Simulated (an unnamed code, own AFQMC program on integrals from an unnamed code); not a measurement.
**ZrC+ (doublet): AFQMC on the coupled-cluster ladder at distance Zr1–C2 = 1.607 Å, def2-TZVP**

How near does AFQMC come to the top of the ladder for ZrC+ (doublet)?

Computed with the unnamed code, Gaussian basis, and an in-house AFQMC program on its integrals; all values are calculated. Level: def2-TZVP, frozen cores.

To be run: PBE (unrestricted); r2SCAN (unrestricted); PBE0 (unrestricted); B3LYP (unrestricted); wB97M-V (unrestricted); B2PLYP (unrestricted); CCSD(T) on UHF; CCSDT(Q) on UHF; Phaseless AFQMC, CISD trial on UHF; Phaseless AFQMC, single-determinant trial on UHF; Free-projection AFQMC, CISD trial on UHF.

6 further runs of the same task are left out: 1 for a known fault of the program, 5 that didn't finish.

### 1 The geometry

The geometry derives from a PBE0/def2-TZVP stationary point (not a proven minimum). One bond is set to the value named and the two fragments are kept rigid. No spin-orbit coupling is included. Elements past krypton take def2 core potentials.

2 atoms, charge 1, spin multiplicity 2.

Atoms are counted from 1 here; the program's logs count them from 0.

Bond lengths: Zr1–C2 1.607 Å.

### 2 PBE (unrestricted)

Contents of in.yaml:

```yaml
crystal:
  periodic: [false, false, false]
  atoms:
    - {symbol: Zr, position_ang: [0.000000, 0.000000, 0.000000]}
    - {symbol: C, position_ang: [0.000000, 0.000000, 1.607000]}
basis:
  gaussian: {orbitals: def2-TZVP}
total_charge: 1
magnetization: {spin_polarized: true, initial_magnetization: 1}
hamiltonian: {xc: {name: PBE}}
output: {orbitals: {seedname: orbitals}}
```

Started as:

```sh
dft run in.yaml --threads 1 --pin off --events-out ev --progress --plain --max-ram 8192MiB --backend cpu
```

The program printed:

```text
Functional definition: PBE
  name "PBE"
  cite "Perdew, Burke & Ernzerhof, Phys. Rev. Lett. 77, 3865 (1996) doi:10.1103/PhysRevLett.77.3865"
  parent pbe
  parameter kappa = 0.804
  parameter beta = 0.06672455060314922
  exchange = pbe_x(kappa = kappa, mu = beta*pi^2/3)
  correlation = pbe_c(beta = beta)
501 factors; their error is unknown
mean field evaluation 1: about -2272.4102 eV, gradient 8.3e1 eV
mean field evaluation 2: about -2124.0763 eV, gradient 1.2e2 eV
mean field evaluation 4: about -2298.8886 eV, gradient 2.8e1 eV
mean field evaluation 8: about -2303.0207 eV, gradient 8.8e-2 eV
mean field evaluation 16: about -2303.0197 eV, gradient 3.8e-5 eV
mean field -2303.01974001 eV, -84.6344144024 hartree, gradient 3.8e-5 eV, S^2 0.754157; 3 other end points of the search recorded, 0 dependent functions left out
reference -2303.01977947 eV, -84.6344158527 hartree; 9, 8 occupied and 62, 63 virtual orbitals, 501 factors
Total energy: -2303.01977947 eV, -84.6344158527 hartree
```

Wall time 3.2 s (1 thread of AMD EPYC 7R13 (Zen 3), shared host); peak memory 0.73 GiB.

From the report: ⟨S²⟩ of the determinant 0.754 (pure doublet: 0.75).

### 3 r2SCAN (unrestricted)

Edit in.yaml of step 2 so:

```diff
@@ -9,3 +9,2 @@
 magnetization: {spin_polarized: true, initial_magnetization: 1}
-hamiltonian: {xc: {name: PBE}}
-output: {orbitals: {seedname: orbitals}}
+hamiltonian: {xc: {name: r2SCAN}}
```

Same command.

The program printed:

```text
Functional definition: r2SCAN
  name "r2SCAN"
  cite "Furness, Kaplan, Ning, Perdew & Sun, J. Phys. Chem. Lett. 11, 8208 (2020) doi:10.1021/acs.jpclett.0c02405"
  cite "Furness, Kaplan, Ning, Perdew & Sun, J. Phys. Chem. Lett. 11, 9248 (2020) doi:10.1021/acs.jpclett.0c03077"
  parent r2scan
  parameter k0 = 0.174
  parameter k1 = 0.065
  parameter a1 = 4.9479
  exchange = r2scan_x(k0 = k0, k1 = k1, a1 = a1)
  correlation = r2scan_c
501 factors; their error is unknown
mean field evaluation 1: about -2278.0109 eV, gradient 7.7e1 eV
mean field evaluation 2: about -2145.5535 eV, gradient 1.2e2 eV
mean field evaluation 4: about -2300.7354 eV, gradient 2.5e1 eV
mean field evaluation 8: about -2303.9452 eV, gradient 4.4e-2 eV
mean field evaluation 16: about -2303.9474 eV, gradient 1.5e-4 eV
mean field -2303.94742410 eV, -84.6685061641 hartree, gradient 2.7e-5 eV, S^2 0.759784; 0 other end points of the search recorded, 0 dependent functions left out
reference -2303.94744089 eV, -84.6685067809 hartree; 9, 8 occupied and 62, 63 virtual orbitals, 501 factors
Total energy: -2303.94744089 eV, -84.6685067809 hartree
```

Run time: 3.5 s. Hardware: 1 thread of AMD EPYC 7R13 (Zen 3), shared host; peak memory 0.73 GiB.

From the report: ⟨S²⟩ of the determinant 0.760 (pure doublet: 0.75).

### 4 PBE0 (unrestricted)

Edit in.yaml of step 3 so:

```diff
@@ -9,2 +9,3 @@
 magnetization: {spin_polarized: true, initial_magnetization: 1}
-hamiltonian: {xc: {name: r2SCAN}}
+hamiltonian: {xc: {name: PBE0}}
+output: {orbitals: {seedname: orbitals}}
```

Same command.

The program printed:

```text
Functional definition: PBE0
  name "PBE0"
  cite "Adamo & Barone, J. Chem. Phys. 110, 6158 (1999) doi:10.1063/1.478522"
  cite "Perdew, Burke & Ernzerhof, Phys. Rev. Lett. 77, 3865 (1996) doi:10.1103/PhysRevLett.77.3865"
  parent pbe
  parameter a = 0.25
  parameter kappa = 0.804
  parameter beta = 0.06672455060314922
  exchange = (1 - a)*pbe_x(kappa = kappa, mu = beta*pi^2/3) + a*exact_x
  correlation = pbe_c(beta = beta)
579 factors; their error is unknown
mean field evaluation 1: about -2277.1424 eV, gradient 7.5e1 eV
mean field evaluation 2: about -2166.8637 eV, gradient 1.3e2 eV
mean field evaluation 4: about -2301.6200 eV, gradient 1.3e1 eV
mean field evaluation 8: about -2302.3987 eV, gradient 3.4e-2 eV
mean field evaluation 16: about -2302.4262 eV, gradient 5.8e-5 eV
mean field -2302.42620469 eV, -84.6126023819 hartree, gradient 1.4e-5 eV, S^2 0.757770; 1 other end points of the search recorded, 0 dependent functions left out
reference -2302.42623457 eV, -84.6126034799 hartree; 9, 8 occupied and 62, 63 virtual orbitals, 579 factors
Total energy: -2302.42623457 eV, -84.6126034799 hartree
```

Run time: 2 s. Hardware: 1 thread of AMD EPYC 7R13 (Zen 3), shared host; peak memory 0.73 GiB.

From the report: ⟨S²⟩ of the determinant 0.758 (pure doublet: 0.75).

### 5 B3LYP (unrestricted)

Edit in.yaml of step 4 so:

```diff
@@ -9,3 +9,2 @@
 magnetization: {spin_polarized: true, initial_magnetization: 1}
-hamiltonian: {xc: {name: PBE0}}
-output: {orbitals: {seedname: orbitals}}
+hamiltonian: {xc: {name: B3LYP}}
```

The command is unchanged.

The program printed:

```text
Functional definition: B3LYP
  name "B3LYP"
  cite "Stephens, Devlin, Chabalowski & Frisch, J. Phys. Chem. 98, 11623 (1994) doi:10.1021/j100096a001"
  cite "Becke, Phys. Rev. A 38, 3098 (1988) doi:10.1103/PhysRevA.38.3098"
  cite "Lee, Yang & Parr, Phys. Rev. B 37, 785 (1988) doi:10.1103/PhysRevB.37.785"
  cite "Vosko, Wilk & Nusair, Can. J. Phys. 58, 1200 (1980) doi:10.1139/p80-159"
  parameter a0 = 0.2
  parameter ax = 0.72
  parameter ac = 0.81
  exchange = (1 - a0 - ax)*slater_x + ax*b88_x + a0*exact_x
  correlation = (1 - ac)*vwn_rpa_c + ac*lyp_c
535 factors; their error is unknown
mean field evaluation 1: about -2276.4083 eV, gradient 7.9e1 eV
mean field evaluation 2: about -2143.5190 eV, gradient 1.2e2 eV
mean field evaluation 4: about -2302.4263 eV, gradient 2.0e1 eV
mean field evaluation 8: about -2304.3073 eV, gradient 9.2e-2 eV
mean field evaluation 16: about -2304.3293 eV, gradient 1.8e-4 eV
mean field -2304.32932410 eV, -84.6825407301 hartree, gradient 2.4e-5 eV, S^2 0.755971; 1 other end points of the search recorded, 0 dependent functions left out
reference -2304.32951855 eV, -84.6825478759 hartree; 9, 8 occupied and 62, 63 virtual orbitals, 535 factors
Total energy: -2304.32951855 eV, -84.6825478759 hartree
```

Run time: 2.2 s. Hardware: 1 thread of AMD EPYC 7R13 (Zen 3), shared host; peak memory 0.73 GiB.

From the report: ⟨S²⟩ of the determinant 0.756 (pure doublet: 0.75).

### 6 wB97M-V (unrestricted)

Edit in.yaml of step 5 so:

```diff
@@ -9,2 +9,3 @@
 magnetization: {spin_polarized: true, initial_magnetization: 1}
-hamiltonian: {xc: {name: B3LYP}}
+hamiltonian: {xc: {name: wB97M-V}}
+output: {orbitals: {seedname: orbitals}}
```

Launched as before.

The program printed:

```text
Functional definition: wB97M-V
  name "wB97M-V"
  cite "Mardirossian & Head-Gordon, J. Chem. Phys. 144, 214110 (2016) doi:10.1063/1.4952647"
  cite "Becke, J. Chem. Phys. 107, 8554 (1997) doi:10.1063/1.475007"
  cite "Vydrov & Van Voorhis, J. Chem. Phys. 133, 244103 (2010) doi:10.1063/1.3521275"
  # Of w^i u^j: cxij and so on, Table III.
  parameter omega = 0.3/bohr
  parameter cx = 0.15
  parameter cx01 = 1.007
  parameter cx10 = 0.259
  parameter css00 = 0.443
  parameter css04 = -1.437
  parameter css10 = -4.535
  parameter css20 = -3.390
  parameter css43 = 4.278
  parameter cos00 = 1.000
  parameter cos10 = 1.358
  parameter cos20 = 2.924
  parameter cos21 = -8.812
  parameter cos60 = -1.390
  parameter cos61 = 9.142
  parameter b = 6.0
  parameter c = 0.01
  gx(w, u) = 1 - cx + cx01*u + cx10*w
  gss(w, u) = css00 + css04*u^4 + css10*w + css20*w^2 + css43*w^4*u^3
  gos(w, u) = cos00 + cos10*w + (cos20 + cos21*u)*w^2 + (cos60 + cos61*u)*w^6
  exchange = spin_sum(e_x_unif_sr(omega)*gx(b97_w, b97_u_x)) + cx*exact_x_sr(omega) + exact_x_lr(omega)
  correlation = spin_sum(e_c_pw_mod_same_spin*gss(b97_w, b97_u_same))
      + integral(e_c_pw_mod_opposite_spin*gos(b97_w_opposite, b97_u_opposite)) + vv10(b, c)
532 factors; their error is unknown
135 factors; integrals over basis functions are off by at most 6.2e-5 eV
mean field evaluation 1: about -2278.6664 eV, gradient 7.0e1 eV
mean field evaluation 2: about -2217.4962 eV, gradient 1.1e2 eV
mean field evaluation 4: about -2301.3392 eV, gradient 3.6e0 eV
mean field evaluation 8: about -2301.4179 eV, gradient 1.7e-1 eV
mean field evaluation 16: about -2301.4345 eV, gradient 9.7e-4 eV
mean field -2301.43451899 eV, -84.5761586044 hartree, gradient 2.5e-5 eV, S^2 0.756147; 1 other end points of the search recorded, 0 dependent functions left out
reference -2301.43456239 eV, -84.5761601995 hartree; 9, 8 occupied and 62, 63 virtual orbitals, 532 factors
Total energy: -2301.43456239 eV, -84.5761601995 hartree
```

Run time: 7.5 s. Hardware: 1 thread of AMD EPYC 7R13 (Zen 3), shared host; peak memory 0.73 GiB.

From the report: ⟨S²⟩ of the determinant 0.756 (pure doublet: 0.75).

### 7 B2PLYP (unrestricted)

Edit in.yaml of step 6 so:

```diff
@@ -9,3 +9,3 @@
 magnetization: {spin_polarized: true, initial_magnetization: 1}
-hamiltonian: {xc: {name: wB97M-V}}
-output: {orbitals: {seedname: orbitals}}
+hamiltonian: {xc: {name: B2PLYP}}
+correlation: {electrons: outside_noble_gas}
```

Launched as before.

The program printed:

```text
Functional definition: B2PLYP
  name "B2PLYP"
  cite "Grimme, J. Chem. Phys. 124, 034108 (2006) doi:10.1063/1.2148954"
  cite "Becke, Phys. Rev. A 38, 3098 (1988) doi:10.1103/PhysRevA.38.3098"
  cite "Lee, Yang & Parr, Phys. Rev. B 37, 785 (1988) doi:10.1103/PhysRevB.37.785"
  parameter a = 0.53
  parameter c = 0.27
  exchange = (1 - a)*b88_x + a*exact_x
  correlation = (1 - c)*lyp_c + c*(mp2_os + mp2_ss)
562 factors; integrals over basis functions are off by at most 8.8e-4 eV
mean field evaluation 1: about -2274.9466 eV, gradient 6.9e1 eV
mean field evaluation 2: about -2275.0514 eV, gradient 6.9e1 eV
mean field evaluation 4: about -2295.3118 eV, gradient 1.6e1 eV
mean field evaluation 8: about -2296.8707 eV, gradient 3.4e-1 eV
mean field evaluation 16: about -2296.8723 eV, gradient 1.1e-3 eV
mean field evaluation 32: about -2266.2671 eV, gradient 3.5e1 eV
mean field -2296.87233439 eV, -84.4085014129 hartree, gradient 5.6e-6 eV, S^2 0.763149; 2 other end points of the search recorded, 0 dependent functions left out
5 core orbitals not correlated: weight in the atoms' cores, before any rotation towards them, 0.978 or more for the frozen orbitals, at most 0.014 for the correlated occupied ones
reference -2296.87245734 eV, -84.4085059311 hartree; 4, 3 occupied and 62, 63 virtual orbitals, 562 factors
second order -7.63582517 eV of doubles, -0.00000000 eV of singles
Total energy: -2298.93413013 eV, -84.4842710089 hartree
```

Run time: 3.7 s. Hardware: 1 thread of AMD EPYC 7R13 (Zen 3), shared host; peak memory 0.73 GiB.

From the report: ⟨S²⟩ of the determinant 0.763 (pure doublet: 0.75).

### 8 CCSD(T) on UHF

Edit in.yaml of step 7 so:

```diff
@@ -9,3 +9,2 @@
 magnetization: {spin_polarized: true, initial_magnetization: 1}
-hamiltonian: {xc: {name: B2PLYP}}
-correlation: {electrons: outside_noble_gas}
+correlation: {method: ccsd_t, electrons: outside_noble_gas, hamiltonian_folder: ham}
```

Started as:

```sh
dft run in.yaml --threads 1 --pin off --events-out ev --progress --plain --max-ram 24576MiB --backend cuda --devices 0, --max-vram 18GiB
```

The program printed:

```text
Functional definition: HF
  name "HF"
  cite "Fock, Z. Phys. 61, 126 (1930) doi:10.1007/BF01340294"
  parent pbe
  exchange = exact_x
  correlation = 0
562 factors; integrals over basis functions are off by at most 8.8e-4 eV
mean field evaluation 1: about -2268.6070 eV, gradient 5.7e1 eV
mean field evaluation 2: about -2268.7666 eV, gradient 5.7e1 eV
mean field evaluation 4: about -2284.3005 eV, gradient 5.3e0 eV
mean field evaluation 8: about -2284.5476 eV, gradient 6.9e-1 eV
mean field evaluation 16: about -2284.5563 eV, gradient 1.8e-6 eV
mean field evaluation 32: about -2270.9472 eV, gradient 1.5e1 eV
mean field evaluation 64: about -2284.5562 eV, gradient 9.9e-2 eV
mean field evaluation 96: about -2283.6167 eV, gradient 3.1e-5 eV
mean field evaluation 128: about -2283.6035 eV, gradient 2.1e-1 eV
mean field evaluation 160: about -2281.8056 eV, gradient 8.4e-1 eV
mean field evaluation 192: about -2284.3816 eV, gradient 1.7e0 eV
mean field evaluation 224: about -2282.3366 eV, gradient 1.6e0 eV
mean field evaluation 256: about -2283.6165 eV, gradient 4.5e-2 eV
mean field evaluation 288: about -2277.0904 eV, gradient 2.2e1 eV
mean field evaluation 320: about -2279.5657 eV, gradient 1.4e0 eV
mean field evaluation 352: about -2281.7562 eV, gradient 4.2e0 eV
mean field evaluation 384: about -2282.7653 eV, gradient 6.9e-2 eV
mean field evaluation 416: about -2281.7338 eV, gradient 3.6e-3 eV
mean field evaluation 448: about -2282.8110 eV, gradient 6.6e-1 eV
mean field evaluation 480: about -2279.8239 eV, gradient 7.0e-1 eV
mean field evaluation 512: about -2283.6125 eV, gradient 1.3e-1 eV
mean field evaluation 544: about -2282.3985 eV, gradient 3.4e-1 eV
mean field evaluation 576: about -2283.5035 eV, gradient 7.9e-1 eV
mean field evaluation 608: about -2282.8372 eV, gradient 1.8e-2 eV
mean field evaluation 640: about -2282.4722 eV, gradient 6.2e-3 eV
mean field evaluation 672: about -2280.3885 eV, gradient 2.0e-2 eV
mean field evaluation 704: about -2281.8743 eV, gradient 1.0e-3 eV
mean field evaluation 736: about -2279.4419 eV, gradient 1.6e-1 eV
mean field evaluation 768: about -2279.0680 eV, gradient 1.6e-2 eV
mean field evaluation 800: about -2282.0346 eV, gradient 9.4e-1 eV
mean field evaluation 832: about -2280.0702 eV, gradient 5.6e-1 eV
mean field evaluation 864: about -2280.2391 eV, gradient 4.1e-1 eV
mean field evaluation 896: about -2281.5013 eV, gradient 1.3e0 eV
mean field evaluation 928: about -2278.9290 eV, gradient 6.8e0 eV
mean field evaluation 960: about -2279.5189 eV, gradient 8.9e-1 eV
mean field evaluation 992: about -2279.5305 eV, gradient 6.5e-2 eV
mean field evaluation 1024: about -2279.5645 eV, gradient 1.4e-3 eV
mean field evaluation 1056: about -2279.7455 eV, gradient 9.1e-1 eV
mean field evaluation 1088: about -2279.5978 eV, gradient 9.4e-1 eV
mean field evaluation 1120: about -2279.4021 eV, gradient 9.3e-1 eV
mean field evaluation 1152: about -2279.4544 eV, gradient 1.1e-2 eV
mean field evaluation 1184: about -2280.2464 eV, gradient 1.6e1 eV
mean field evaluation 1216: about -2284.5563 eV, gradient 1.5e-2 eV
mean field evaluation 1248: about -2282.7859 eV, gradient 8.2e-1 eV
mean field evaluation 1280: about -2282.8388 eV, gradient 2.6e-2 eV
mean field evaluation 1312: about -2282.8345 eV, gradient 3.9e-4 eV
mean field evaluation 1344: about -2282.8790 eV, gradient 3.0e-3 eV
mean field evaluation 1376: about -2283.5599 eV, gradient 6.2e-1 eV
mean field evaluation 1408: about -2282.5774 eV, gradient 1.8e0 eV
mean field evaluation 1440: about -2282.7294 eV, gradient 2.7e-2 eV
mean field evaluation 1472: about -2282.4722 eV, gradient 1.3e-3 eV
mean field evaluation 1504: about -2282.7586 eV, gradient 2.4e0 eV
mean field evaluation 1536: about -2281.5809 eV, gradient 9.1e0 eV
mean field evaluation 1568: about -2282.1370 eV, gradient 2.2e-2 eV
mean field evaluation 1600: about -2281.8973 eV, gradient 2.0e-3 eV
mean field evaluation 1632: about -2281.3806 eV, gradient 2.8e0 eV
mean field evaluation 1664: about -2281.7279 eV, gradient 2.0e-1 eV
mean field evaluation 1696: about -2281.8975 eV, gradient 6.4e-2 eV
mean field evaluation 1728: about -2281.4006 eV, gradient 1.5e-1 eV
mean field evaluation 1760: about -2280.7070 eV, gradient 1.3e1 eV
mean field evaluation 1792: about -2283.5956 eV, gradient 9.2e-2 eV
mean field evaluation 1824: about -2282.8345 eV, gradient 3.8e-4 eV
mean field -2284.55633820 eV, -83.9558969008 hartree, gradient 7.3e-6 eV, S^2 0.790419; 28 other end points of the search recorded, 0 dependent functions left out
determinant -2284.55633820 eV, -83.9558969008 hartree, with singles and doubles -2290.38570824 eV, -84.1701222986 hartree
determinant -2283.61673331 eV, -83.9213670580 hartree, with singles and doubles -2289.22412749 eV, -84.1274349935 hartree
determinant -2282.87903810 eV, -83.8942572593 hartree, with singles and doubles -2287.67290159 eV, -84.0704284930 hartree
determinant -2282.83882456 eV, -83.8927794390 hartree, with singles and doubles -2287.56436286 eV, -84.0664397681 hartree
determinant -2282.83716690 eV, -83.8927185209 hartree, with singles and doubles -2287.63063939 eV, -84.0688753858 hartree
determinant -2282.83446871 eV, -83.8926193642 hartree, with singles and doubles -2287.57267364 eV, -84.0667451838 hartree
determinant -2282.76531843 eV, -83.8900781385 hartree, with singles and doubles -2287.52160652 eV, -84.0648685017 hartree
determinant -2282.72935772 eV, -83.8887566067 hartree, with singles and doubles -2287.46276469 eV, -84.0627061045 hartree
determinant -2282.47220557 eV, -83.8793064394 hartree, with singles and doubles -2287.89280290 eV, -84.0785097172 hartree
determinant -2282.36495023 eV, -83.8753648786 hartree, with singles and doubles -2287.16105001 eV, -84.0516182945 hartree
determinant -2282.13711558 eV, -83.8669921095 hartree, with singles and doubles -2286.64061689 eV, -84.0324927299 hartree
determinant -2281.89730600 eV, -83.8581792698 hartree, with singles and doubles -2287.11100757 eV, -84.0497792687 hartree
determinant -2281.87428984 eV, -83.8573334417 hartree, with singles and doubles -2287.52548940 eV, -84.0650111950 hartree
determinant -2281.73880397 eV, -83.8523544279 hartree, with singles and doubles -2286.37143753 eV, -84.0226005710 hartree
determinant -2281.73358682 eV, -83.8521627011 hartree, with singles and doubles -2286.36941538 eV, -84.0225262584 hartree
determinant -2281.39118521 eV, -83.8395796741 hartree, with singles and doubles -2286.07377386 eV, -84.0116616328 hartree
5 core orbitals not correlated: weight in the atoms' cores, before any rotation towards them, 0.972 or more for the frozen orbitals, at most 0.017 for the correlated occupied ones
reference -2284.55633820 eV, -83.9558969008 hartree; 4, 3 occupied and 62, 63 virtual orbitals, 562 factors
second order -5.75942548 eV of doubles, -0.00000000 eV of singles
cycle   1  -5.74703142 eV  change   -2.9e-1 eV  update   2.4e-2
cycle   2  -5.77312610 eV  change   -2.6e-2 eV  update   7.2e-3
cycle   3  -5.76867309 eV  change    4.5e-3 eV  update   4.0e-3
cycle   4  -5.77132691 eV  change   -2.7e-3 eV  update   1.6e-3
cycle   5  -5.77156307 eV  change   -2.4e-4 eV  update   8.2e-4
cycle   6  -5.77183455 eV  change   -2.7e-4 eV  update   4.4e-4
cycle   7  -5.77215060 eV  change   -3.2e-4 eV  update   1.9e-4
cycle   8  -5.77213352 eV  change    1.7e-5 eV  update   6.4e-5
cycle   9  -5.77214083 eV  change   -7.3e-6 eV  update   2.9e-5
cycle  10  -5.77213559 eV  change    5.2e-6 eV  update   1.3e-5
cycle  11  -5.77213418 eV  change    1.4e-6 eV  update   4.7e-6
perturbative correction -0.34522991 eV, -0.0126869651 hartree
Total energy: -2290.67370228 eV, -84.1807058844 hartree
```

Wall time 55 s (1 × NVIDIA H100 80GB HBM3 with 1 thread of AMD EPYC 7R13 (Zen 3), shared host); peak host memory 0.82 GiB.

From the report: ⟨S²⟩ of the determinant 0.790 (pure doublet: 0.75); correlation -6.1174 eV; T1 0.029; largest double amplitude 0.03.

This run also writes the integrals to the folder ham.

[end of part 1 of 2]
